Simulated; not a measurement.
# C8H20Si: a spread of methods and bases

Aim: run C8H20Si under a spread of inputs, and see what each costs and gives.

Method: the settings change from run to run; program: unnamed code, Gaussian basis.

## 1. The molecule

The geometry comes from an earlier relaxation with PBE0-D4 in a triple-zeta def2 set; it is a stationary point, not always the lowest conformer.

SMILES `CC[Si](CC)(CC)CC`, 29 atoms, charge 0, spin multiplicity 1.

Atoms are counted from 1 here; the program's logs count them from 0.

Bond lengths: C1–C2 1.526 Å, C1–H10 1.094 Å, C1–H11 1.093 Å, C1–H12 1.094 Å, C2–Si3 1.884 Å, C2–H13 1.096 Å, C2–H14 1.096 Å, Si3–C4 1.884 Å, Si3–C6 1.884 Å, Si3–C8 1.884 Å, C4–C5 1.526 Å, C4–H15 1.096 Å, C4–H16 1.096 Å, C5–H17 1.094 Å, C5–H18 1.094 Å, C5–H19 1.093 Å, C6–C7 1.526 Å, C6–H20 1.096 Å and more. Angles: C2–C1–H10 111.5°, C2–C1–H11 112.0°, C2–C1–H12 111.5°, H10–C1–H11 107.2°, H10–C1–H12 107.1°, H11–C1–H12 107.2°, C1–C2–Si3 114.6°, C1–C2–H13 110.1°, C1–C2–H14 110.1°, Si3–C2–H13 108.2°, Si3–C2–H14 108.2°, H13–C2–H14 105.3°, C2–Si3–C4 110.0°, C2–Si3–C6 108.4°, C2–Si3–C8 110.0°, C4–Si3–C6 110.0°, C4–Si3–C8 108.4°, C6–Si3–C8 110.0° and more.

Coordinates:

```xyz
29

C     0.1979    0.8925   -2.7254
C     0.4834    1.2923   -1.2810
Si   -0.0044   -0.0002    0.0006
C    -1.8541   -0.3453   -0.1020
C    -2.7411    0.8720    0.1414
C     0.4344    0.6624    1.7093
C     0.0978   -0.2804    2.8606
C     0.9192   -1.6105   -0.3232
C     2.4393   -1.4902   -0.2743
H     0.7363   -0.0180   -3.0029
H     0.4940    1.6723   -3.4323
H    -0.8663    0.6978   -2.8846
H    -0.0365    2.2266   -1.0388
H     1.5499    1.5130   -1.1550
H    -2.0674   -0.7759   -1.0874
H    -2.0943   -1.1364    0.6181
H    -2.5710    1.3000    1.1332
H    -2.5451    1.6629   -0.5879
H    -3.8039    0.6245    0.0732
H    -0.0781    1.6219    1.8458
H     1.5043    0.9015    1.7186
H     0.6250   -1.2336    2.7652
H     0.3697    0.1446    3.8307
H    -0.9716   -0.5065    2.8940
H     0.6029   -1.9956   -1.2997
H     0.5763   -2.3537    0.4063
H     2.7823   -1.1388    0.7027
H     2.9322   -2.4473   -0.4659
H     2.8092   -0.7803   -1.0193
```

## 2. PBEsol/aug-cc-pVDZ

Options: a grid of angular degree 47, D4 dispersion.

Contents of in.yaml:

```yaml
crystal:
  periodic: [false, false, false]
  atoms:
    - {symbol: C, position_ang: [0.197914, 0.892485, -2.725356]}
    - {symbol: C, position_ang: [0.483377, 1.292259, -1.280964]}
    - {symbol: Si, position_ang: [-0.004404, -0.000213, 0.000643]}
    - {symbol: C, position_ang: [-1.854129, -0.345274, -0.101969]}
    - {symbol: C, position_ang: [-2.741066, 0.871982, 0.141391]}
    - {symbol: C, position_ang: [0.434358, 0.662377, 1.709283]}
    - {symbol: C, position_ang: [0.097826, -0.280355, 2.860623]}
    - {symbol: C, position_ang: [0.919178, -1.610481, -0.323193]}
    - {symbol: C, position_ang: [2.439281, -1.490219, -0.274340]}
    - {symbol: H, position_ang: [0.736298, -0.017965, -3.002888]}
    - {symbol: H, position_ang: [0.494016, 1.672328, -3.432306]}
    - {symbol: H, position_ang: [-0.866298, 0.697757, -2.884648]}
    - {symbol: H, position_ang: [-0.036523, 2.226645, -1.038785]}
    - {symbol: H, position_ang: [1.549865, 1.513008, -1.154958]}
    - {symbol: H, position_ang: [-2.067441, -0.775908, -1.087396]}
    - {symbol: H, position_ang: [-2.094338, -1.136374, 0.618096]}
    - {symbol: H, position_ang: [-2.570996, 1.299961, 1.133223]}
    - {symbol: H, position_ang: [-2.545072, 1.662912, -0.587868]}
    - {symbol: H, position_ang: [-3.803932, 0.624455, 0.073175]}
    - {symbol: H, position_ang: [-0.078146, 1.621910, 1.845832]}
    - {symbol: H, position_ang: [1.504293, 0.901463, 1.718566]}
    - {symbol: H, position_ang: [0.625045, -1.233641, 2.765171]}
    - {symbol: H, position_ang: [0.369679, 0.144585, 3.830740]}
    - {symbol: H, position_ang: [-0.971557, -0.506458, 2.894018]}
    - {symbol: H, position_ang: [0.602864, -1.995571, -1.299745]}
    - {symbol: H, position_ang: [0.576335, -2.353674, 0.406275]}
    - {symbol: H, position_ang: [2.782323, -1.138780, 0.702719]}
    - {symbol: H, position_ang: [2.932232, -2.447256, -0.465869]}
    - {symbol: H, position_ang: [2.809221, -0.780258, -1.019274]}
basis:
  gaussian: {orbitals: aug-cc-pVDZ, final_grid: {core_spheres: 20, valence_spheres: 16, degree: 47}}
hamiltonian: {xc: {name: PBEsol}, dispersion: d4}
output: {forces: true}
```

On the command line:

```console
$ dft run in.yaml --threads 4 --pin off --events-out ev --progress --plain --max-ram 46080MiB --backend cuda --devices 0, --max-vram 37GiB
```

Output, cut to the lines that bear on the results:

```text
Functional definition: PBEsol
  name "PBEsol"
  cite "Perdew et al., Phys. Rev. Lett. 100, 136406 (2008) doi:10.1103/PhysRevLett.100.136406"
  cite "Perdew, Burke & Ernzerhof, Phys. Rev. Lett. 77, 3865 (1996) doi:10.1103/PhysRevLett.77.3865"
  parent pbesol
[...]
3495 factors; their error is unknown
[...]
mean field -16432.06236638 eV, -603.8671539126 hartree, gradient 2.7e-5 eV, S^2 0.000000; 0 other end points of the search recorded, 0 dependent functions left out
[...]
reference -16432.06253456 eV, -603.8671600930 hartree; 41, 41 occupied and 350, 350 virtual orbitals, 3495 factors
Total energy: -16432.35723126 eV, -603.8779899972 hartree
Atom 0 at     0.197914     0.892485    -2.725356 Å, force     0.070502     0.094541     0.388524 eV/Å
Atom 1 at     0.483377     1.292259    -1.280964 Å, force    -0.145832    -0.290306    -0.211275 eV/Å
Atom 2 at    -0.004404    -0.000213     0.000643 Å, force    -0.000227     0.000156    -0.000103 eV/Å
Atom 3 at    -1.854129    -0.345274    -0.101969 Å, force     0.019927     0.378633     0.080287 eV/Å
Atom 4 at    -2.741066     0.871982     0.141391 Å, force     0.247114    -0.316071    -0.063066 eV/Å
Atom 5 at     0.434358     0.662377     1.709283 Å, force    -0.153193    -0.348718     0.071627 eV/Å
Atom 6 at     0.097826    -0.280355     2.860623 Å, force     0.084568     0.241713    -0.315115 eV/Å
[...]
Atom 13 at     1.549865     1.513008    -1.154958 Å, force     0.509253     0.109821     0.073147 eV/Å
Atom 14 at    -2.067441    -0.775908    -1.087396 Å, force    -0.093785    -0.216868    -0.469926 eV/Å
Atom 15 at    -2.094338    -1.136374     0.618096 Å, force    -0.106523    -0.388031     0.338853 eV/Å
Atom 16 at    -2.570996     1.299961     1.133223 Å, force     0.085849     0.216344     0.493839 eV/Å
Atom 17 at    -2.545072     1.662912    -0.587868 Å, force     0.098863     0.396851    -0.361509 eV/Å
Atom 18 at    -3.803932     0.624455     0.073175 Å, force    -0.520206    -0.116042    -0.032471 eV/Å
Atom 19 at    -0.078146     1.621910     1.845832 Å, force    -0.239212     0.465377     0.054561 eV/Å
Atom 20 at     1.504293     0.901463     1.718566 Å, force     0.511357     0.123423    -0.005703 eV/Å
Atom 21 at     0.625045    -1.233641     2.765171 Å, force     0.260188    -0.477389    -0.047713 eV/Å
Atom 22 at     0.369679     0.144585     3.830740 Å, force     0.130856     0.203401     0.476100 eV/Å
Atom 23 at    -0.971557    -0.506458     2.894018 Å, force    -0.533182    -0.116076     0.016169 eV/Å
Atom 24 at     0.602864    -1.995571    -1.299745 Å, force    -0.164734    -0.185368    -0.463932 eV/Å
Atom 25 at     0.576335    -2.353674     0.406275 Å, force    -0.177152    -0.355136     0.345415 eV/Å
Atom 26 at     2.782323    -1.138780     0.702719 Å, force     0.172737     0.177957     0.486248 eV/Å
Atom 27 at     2.932232    -2.447256    -0.465869 Å, force     0.245306    -0.465104    -0.093273 eV/Å
Atom 28 at     2.809221    -0.780258    -1.019274 Å, force     0.185994     0.356517    -0.369179 eV/Å
Dipole moment:    -0.000153     0.000074    -0.000028 e Å
```

Run time: 3.7 s. Hardware: 1 × H100 (card shared with other runs) with 4 threads of AMD EPYC 7R13, shared host; peak host memory 1.1 GiB.

Largest force 0.546 eV/Å, dipole 0.00 D.

## 3. CAM-B3LYP/def2-SVP

Options: density fitting with cc-pVTZ-jkfit, D3(BJ) with three-body dispersion, relativity set to none, high accuracy.

Edit in.yaml of step 2 so:

```diff
@@ -33,4 +33,5 @@
 basis:
-  gaussian: {orbitals: aug-cc-pVDZ, final_grid: {core_spheres: 20, valence_spheres: 16, degree: 47}}
-hamiltonian: {xc: {name: PBEsol}, dispersion: d4}
+  gaussian: {orbitals: def2-SVP, fitting: {mean_field: cc-pVTZ-jkfit}}
+hamiltonian: {xc: {name: CAM-B3LYP}, dispersion: d3bjatm, pseudopotentials: {relativity: none}}
+accuracy: high
 output: {forces: true}
```

On the command line:

```console
$ dft run in.yaml --threads 4 --pin off --events-out ev --progress --plain --max-ram 46080MiB --backend cpu
```

Output, cut to the lines that bear on the results:

```text
Functional definition: CAM-B3LYP
  name "CAM-B3LYP"
  cite "Yanai, Tew & Handy, Chem. Phys. Lett. 393, 51 (2004) doi:10.1016/j.cplett.2004.06.011"
  cite "Iikura, Tsuneda, Yanai & Hirao, J. Chem. Phys. 115, 3540 (2001) doi:10.1063/1.1383587"
  cite "Becke, Phys. Rev. A 38, 3098 (1988) doi:10.1103/PhysRevA.38.3098"
  cite "Lee, Yang & Parr, Phys. Rev. B 37, 785 (1988) doi:10.1103/PhysRevB.37.785"
  cite "Vosko, Wilk & Nusair, Can. J. Phys. 58, 1200 (1980) doi:10.1139/p80-159"
[...]
  # Exact exchange under (alpha + beta erf(omega r))/r, Becke's under what is left of 1/r.
[...]
1353 factors; integrals over basis functions are off by at most 1.2e-1 eV
1353 factors; integrals over basis functions are off by at most 2.4e-8 eV
[...]
Atom 19 at    -0.078146     1.621910     1.845832 Å, force    -0.108901     0.214996     0.028945 eV/Å
Atom 20 at     1.504293     0.901463     1.718566 Å, force     0.235610     0.057945     0.001258 eV/Å
Atom 21 at     0.625045    -1.233641     2.765171 Å, force     0.122495    -0.236205    -0.012645 eV/Å
Atom 22 at     0.369679     0.144585     3.830740 Å, force     0.059611     0.089125     0.238662 eV/Å
Atom 23 at    -0.971557    -0.506458     2.894018 Å, force    -0.258570    -0.062794     0.017862 eV/Å
Atom 24 at     0.602864    -1.995571    -1.299745 Å, force    -0.073414    -0.088682    -0.213565 eV/Å
Atom 25 at     0.576335    -2.353674     0.406275 Å, force    -0.079070    -0.166542     0.157867 eV/Å
Atom 26 at     2.782323    -1.138780     0.702719 Å, force     0.095581     0.085214     0.233666 eV/Å
Atom 27 at     2.932232    -2.447256    -0.465869 Å, force     0.131321    -0.221921    -0.044492 eV/Å
Atom 28 at     2.809221    -0.780258    -1.019274 Å, force     0.101877     0.171362    -0.177101 eV/Å
Dipole moment:    -0.000133     0.000067    -0.000041 e Å
```

It took 10 s on 4 threads of AMD EPYC 7R13, shared host; peak memory 1.4 GiB.

Largest force 0.267 eV/Å, dipole 0.00 D.

## 4. r2SCAN0/def2-SVPD

Options: density fitting with def2-universal-jkfit, D3(BJ) with three-body dispersion.

Edit in.yaml of step 3 so:

```diff
@@ -33,5 +33,3 @@
 basis:
-  gaussian: {orbitals: def2-SVP, fitting: {mean_field: cc-pVTZ-jkfit}}
-hamiltonian: {xc: {name: CAM-B3LYP}, dispersion: d3bjatm, pseudopotentials: {relativity: none}}
-accuracy: high
-output: {forces: true}
+  gaussian: {orbitals: def2-SVPD, fitting: {mean_field: def2-universal-jkfit}}
+hamiltonian: {xc: {name: r2SCAN0}, dispersion: d3bjatm}
```

On the command line:

```console
$ dft run in.yaml --threads 4 --pin off --events-out ev --progress --plain --max-ram 46080MiB --backend cuda --devices 0, --max-vram 37GiB
```

Output, cut to the lines that bear on the results:

```text
Functional definition: r2SCAN0
  name "r2SCAN0"
  cite "Bursch, Neugebauer, Ehlert & Grimme, J. Chem. Phys. 156, 134105 (2022) doi:10.1063/5.0086040"
  cite "Furness, Kaplan, Ning, Perdew & Sun, J. Phys. Chem. Lett. 11, 8208 (2020) doi:10.1021/acs.jpclett.0c02405"
  cite "Furness, Kaplan, Ning, Perdew & Sun, J. Phys. Chem. Lett. 11, 9248 (2020) doi:10.1021/acs.jpclett.0c03077"
  parent r2scan
[...]
1088 factors; integrals over basis functions are off by at most 2.3e-1 eV
[...]
mean field -16486.41930575 eV, -605.8647345898 hartree, gradient 7.7e-5 eV, S^2 0.000000; 0 other end points of the search recorded, 0 dependent functions left out
reference -16486.41932107 eV, -605.8647351531 hartree; 41, 41 occupied and 303, 303 virtual orbitals, 1088 factors
Total energy: -16486.70888722 eV, -605.8753765128 hartree
```

It took 2.3 s on 1 × H100 (card shared with other runs) with 4 threads of AMD EPYC 7R13, shared host; peak host memory 0.89 GiB.

## 5. PBEsol/cc-pVTZ

Set apart from the defaults: D3(BJ) dispersion.

Edit in.yaml of step 4 so:

```diff
@@ -33,3 +33,4 @@
 basis:
-  gaussian: {orbitals: def2-SVPD, fitting: {mean_field: def2-universal-jkfit}}
-hamiltonian: {xc: {name: r2SCAN0}, dispersion: d3bjatm}
+  gaussian: {orbitals: cc-pVTZ}
+hamiltonian: {xc: {name: PBEsol}, dispersion: d3bj}
+output: {forces: true}
```

Launched as before.

Output, cut to the lines that bear on the results:

```text
Functional definition: PBEsol
  name "PBEsol"
  cite "Perdew et al., Phys. Rev. Lett. 100, 136406 (2008) doi:10.1103/PhysRevLett.100.136406"
  cite "Perdew, Burke & Ernzerhof, Phys. Rev. Lett. 77, 3865 (1996) doi:10.1103/PhysRevLett.77.3865"
  parent pbesol
[...]
2787 factors; their error is unknown
[...]
mean field -16434.89695507 eV, -603.9713231254 hartree, gradient 4.6e-5 eV, S^2 0.000000; 0 other end points of the search recorded, 0 dependent functions left out
[...]
reference -16434.89701843 eV, -603.9713254538 hartree; 41, 41 occupied and 513, 513 virtual orbitals, 2787 factors
Total energy: -16435.25423749 eV, -603.9844530125 hartree
Atom 0 at     0.197914     0.892485    -2.725356 Å, force     0.048640     0.067309     0.258570 eV/Å
Atom 1 at     0.483377     1.292259    -1.280964 Å, force    -0.085727    -0.164251    -0.167292 eV/Å
[...]
Atom 19 at    -0.078146     1.621910     1.845832 Å, force    -0.139287     0.271280     0.023379 eV/Å
Atom 20 at     1.504293     0.901463     1.718566 Å, force     0.296908     0.072657    -0.011773 eV/Å
Atom 21 at     0.625045    -1.233641     2.765171 Å, force     0.143387    -0.275766    -0.028718 eV/Å
Atom 22 at     0.369679     0.144585     3.830740 Å, force     0.072621     0.110851     0.276906 eV/Å
Atom 23 at    -0.971557    -0.506458     2.894018 Å, force    -0.303810    -0.072070     0.007214 eV/Å
Atom 24 at     0.602864    -1.995571    -1.299745 Å, force    -0.102883    -0.103400    -0.268717 eV/Å
Atom 25 at     0.576335    -2.353674     0.406275 Å, force    -0.110120    -0.202066     0.201579 eV/Å
Atom 26 at     2.782323    -1.138780     0.702719 Å, force     0.100187     0.107147     0.275664 eV/Å
Atom 27 at     2.932232    -2.447256    -0.465869 Å, force     0.147527    -0.263983    -0.052952 eV/Å
Atom 28 at     2.809221    -0.780258    -1.019274 Å, force     0.107614     0.208081    -0.206651 eV/Å
Dipole moment:    -0.000151     0.000073    -0.000032 e Å
```

Wall time 2.9 s (1 × H100 (card shared with other runs) with 4 threads of AMD EPYC 7R13, shared host); peak host memory 1.1 GiB.

Largest force 0.312 eV/Å, dipole 0.00 D.

## 6. B97/aug-cc-pVDZ

Set apart from the defaults: unrestricted orbitals, coordinates scaled by 0.92.

Contents of in.yaml:

```yaml
crystal:
  periodic: [false, false, false]
  atoms:
    - {symbol: C, position_ang: [0.182081, 0.821086, -2.507327]}
    - {symbol: C, position_ang: [0.444707, 1.188878, -1.178487]}
    - {symbol: Si, position_ang: [-0.004051, -0.000196, 0.000591]}
    - {symbol: C, position_ang: [-1.705799, -0.317652, -0.093812]}
    - {symbol: C, position_ang: [-2.521780, 0.802224, 0.130080]}
    - {symbol: C, position_ang: [0.399609, 0.609387, 1.572541]}
    - {symbol: C, position_ang: [0.090000, -0.257927, 2.631773]}
    - {symbol: C, position_ang: [0.845644, -1.481642, -0.297337]}
    - {symbol: C, position_ang: [2.244138, -1.371002, -0.252393]}
    - {symbol: H, position_ang: [0.677394, -0.016528, -2.762657]}
    - {symbol: H, position_ang: [0.454495, 1.538542, -3.157722]}
    - {symbol: H, position_ang: [-0.796994, 0.641936, -2.653876]}
    - {symbol: H, position_ang: [-0.033601, 2.048514, -0.955683]}
    - {symbol: H, position_ang: [1.425876, 1.391968, -1.062561]}
    - {symbol: H, position_ang: [-1.902046, -0.713836, -1.000404]}
    - {symbol: H, position_ang: [-1.926791, -1.045464, 0.568648]}
    - {symbol: H, position_ang: [-2.365317, 1.195964, 1.042565]}
    - {symbol: H, position_ang: [-2.341466, 1.529879, -0.540838]}
    - {symbol: H, position_ang: [-3.499618, 0.574499, 0.067321]}
    - {symbol: H, position_ang: [-0.071894, 1.492157, 1.698166]}
    - {symbol: H, position_ang: [1.383949, 0.829346, 1.581081]}
    - {symbol: H, position_ang: [0.575041, -1.134950, 2.543958]}
    - {symbol: H, position_ang: [0.340105, 0.133018, 3.524281]}
    - {symbol: H, position_ang: [-0.893832, -0.465942, 2.662497]}
    - {symbol: H, position_ang: [0.554635, -1.835925, -1.195766]}
    - {symbol: H, position_ang: [0.530228, -2.165380, 0.373773]}
    - {symbol: H, position_ang: [2.559737, -1.047678, 0.646501]}
    - {symbol: H, position_ang: [2.697653, -2.251476, -0.428600]}
    - {symbol: H, position_ang: [2.584483, -0.717837, -0.937732]}
basis:
  gaussian: {orbitals: aug-cc-pVDZ}
magnetization: {spin_polarized: true, initial_magnetization: 0}
hamiltonian: {xc: {name: B97}}
```

Same command.

Output, cut to the lines that bear on the results:

```text
Functional definition: B97
  name "B97"
  cite "Becke, J. Chem. Phys. 107, 8554 (1997) doi:10.1063/1.475007"
[...]
      + integral(e_c_pw_opposite_spin*poly(b97_u_opposite, cos0, cos1, cos2))
3503 factors; their error is unknown
[...]
mean field -16491.76191249 eV, -606.0610717661 hartree, gradient 8.6e-6 eV, S^2 0.000000; 0 other end points of the search recorded, 0 dependent functions left out
reference -16491.76204928 eV, -606.0610767932 hartree; 41, 41 occupied and 350, 350 virtual orbitals, 3503 factors
Total energy: -16491.76204928 eV, -606.0610767932 hartree
```

It took 4.7 s on 1 × H100 (card shared with other runs) with 4 threads of AMD EPYC 7R13, shared host; peak host memory 1.3 GiB.

⟨S²⟩ 0.000.

## 7. B2GP-PLYP/aug-cc-pVDZ

Set apart from the defaults: charge -1, multiplicity 2, a point charge of 1.00 e beside it, high accuracy, the search for lower states set to off.

Contents of in.yaml:

```yaml
crystal:
  periodic: [false, false, false]
  atoms:
    - {symbol: C, position_ang: [0.197914, 0.892485, -2.725356]}
    - {symbol: C, position_ang: [0.483377, 1.292259, -1.280964]}
    - {symbol: Si, position_ang: [-0.004404, -0.000213, 0.000643]}
    - {symbol: C, position_ang: [-1.854129, -0.345274, -0.101969]}
    - {symbol: C, position_ang: [-2.741066, 0.871982, 0.141391]}
    - {symbol: C, position_ang: [0.434358, 0.662377, 1.709283]}
    - {symbol: C, position_ang: [0.097826, -0.280355, 2.860623]}
    - {symbol: C, position_ang: [0.919178, -1.610481, -0.323193]}
    - {symbol: C, position_ang: [2.439281, -1.490219, -0.274340]}
    - {symbol: H, position_ang: [0.736298, -0.017965, -3.002888]}
    - {symbol: H, position_ang: [0.494016, 1.672328, -3.432306]}
    - {symbol: H, position_ang: [-0.866298, 0.697757, -2.884648]}
    - {symbol: H, position_ang: [-0.036523, 2.226645, -1.038785]}
    - {symbol: H, position_ang: [1.549865, 1.513008, -1.154958]}
    - {symbol: H, position_ang: [-2.067441, -0.775908, -1.087396]}
    - {symbol: H, position_ang: [-2.094338, -1.136374, 0.618096]}
    - {symbol: H, position_ang: [-2.570996, 1.299961, 1.133223]}
    - {symbol: H, position_ang: [-2.545072, 1.662912, -0.587868]}
    - {symbol: H, position_ang: [-3.803932, 0.624455, 0.073175]}
    - {symbol: H, position_ang: [-0.078146, 1.621910, 1.845832]}
    - {symbol: H, position_ang: [1.504293, 0.901463, 1.718566]}
    - {symbol: H, position_ang: [0.625045, -1.233641, 2.765171]}
    - {symbol: H, position_ang: [0.369679, 0.144585, 3.830740]}
    - {symbol: H, position_ang: [-0.971557, -0.506458, 2.894018]}
    - {symbol: H, position_ang: [0.602864, -1.995571, -1.299745]}
    - {symbol: H, position_ang: [0.576335, -2.353674, 0.406275]}
    - {symbol: H, position_ang: [2.782323, -1.138780, 0.702719]}
    - {symbol: H, position_ang: [2.932232, -2.447256, -0.465869]}
    - {symbol: H, position_ang: [2.809221, -0.780258, -1.019274]}
basis:
  gaussian: {orbitals: aug-cc-pVDZ, point_charges: [{charge: 1.00, position_ang: [5.566, 0.065, 0.868]}]}
total_charge: -1
magnetization: {spin_polarized: true, initial_magnetization: 1}
hamiltonian: {xc: {name: B2GP-PLYP}}
accuracy: high
scf: {lower_state_search: off}
output: {forces: true}
```

Same command.

Output, cut to the lines that bear on the results:

```text
Functional definition: B2GP-PLYP
  name "B2GP-PLYP"
  cite "Karton, Tarnopolsky, Lamère, Schatz & Martin, J. Phys. Chem. A 112, 12868 (2008) doi:10.1021/jp801805p"
  cite "Becke, Phys. Rev. A 38, 3098 (1988) doi:10.1103/PhysRevA.38.3098"
  cite "Lee, Yang & Parr, Phys. Rev. B 37, 785 (1988) doi:10.1103/PhysRevB.37.785"
[...]
7525 factors; integrals over basis functions are off by at most 1.2e-8 eV
[...]
mean field -16476.47349112 eV, -605.4992326440 hartree, gradient 3.2e-8 eV, S^2 0.750056; 0 other end points of the search recorded, 0 dependent functions left out
13 core orbitals not correlated: weight in the atoms' cores, before any rotation towards them, 1.000 or more for the frozen orbitals, at most 0.000 for the correlated occupied ones
reference -16476.47352689 eV, -605.4992339583 hartree; 29, 28 occupied and 349, 350 virtual orbitals, 7525 factors
[...]
Atom 20 at     1.504293     0.901463     1.718566 Å, force     0.186168     0.031489     0.023208 eV/Å
Atom 21 at     0.625045    -1.233641     2.765171 Å, force     0.274669    -0.030954    -0.037344 eV/Å
Atom 22 at     0.369679     0.144585     3.830740 Å, force     0.055470     0.071103     0.160435 eV/Å
Atom 23 at    -0.971557    -0.506458     2.894018 Å, force    -0.175788    -0.026027     0.011107 eV/Å
Atom 24 at     0.602864    -1.995571    -1.299745 Å, force    -0.019700    -0.056920    -0.171307 eV/Å
Atom 25 at     0.576335    -2.353674     0.406275 Å, force    -0.043761    -0.122441     0.126013 eV/Å
Atom 26 at     2.782323    -1.138780     0.702719 Å, force     0.231794     0.348249    -0.036370 eV/Å
Atom 27 at     2.932232    -2.447256    -0.465869 Å, force     0.126864    -0.207355    -0.015168 eV/Å
Atom 28 at     2.809221    -0.780258    -1.019274 Å, force     0.116714     0.103515    -0.240694 eV/Å
Dipole moment:    -5.037707     0.287464    -0.818624 e Å
Checks for a lower state left out: starts, cluster_reference, orbital_swaps, neighbouring_geometries, increment
```

Wall time 26 s (1 × H100 (card shared with other runs) with 4 threads of AMD EPYC 7R13, shared host); peak host memory 8.7 GiB.

Largest force 1.122 eV/Å, ⟨S²⟩ 0.750.

[end of part 1 of 2]
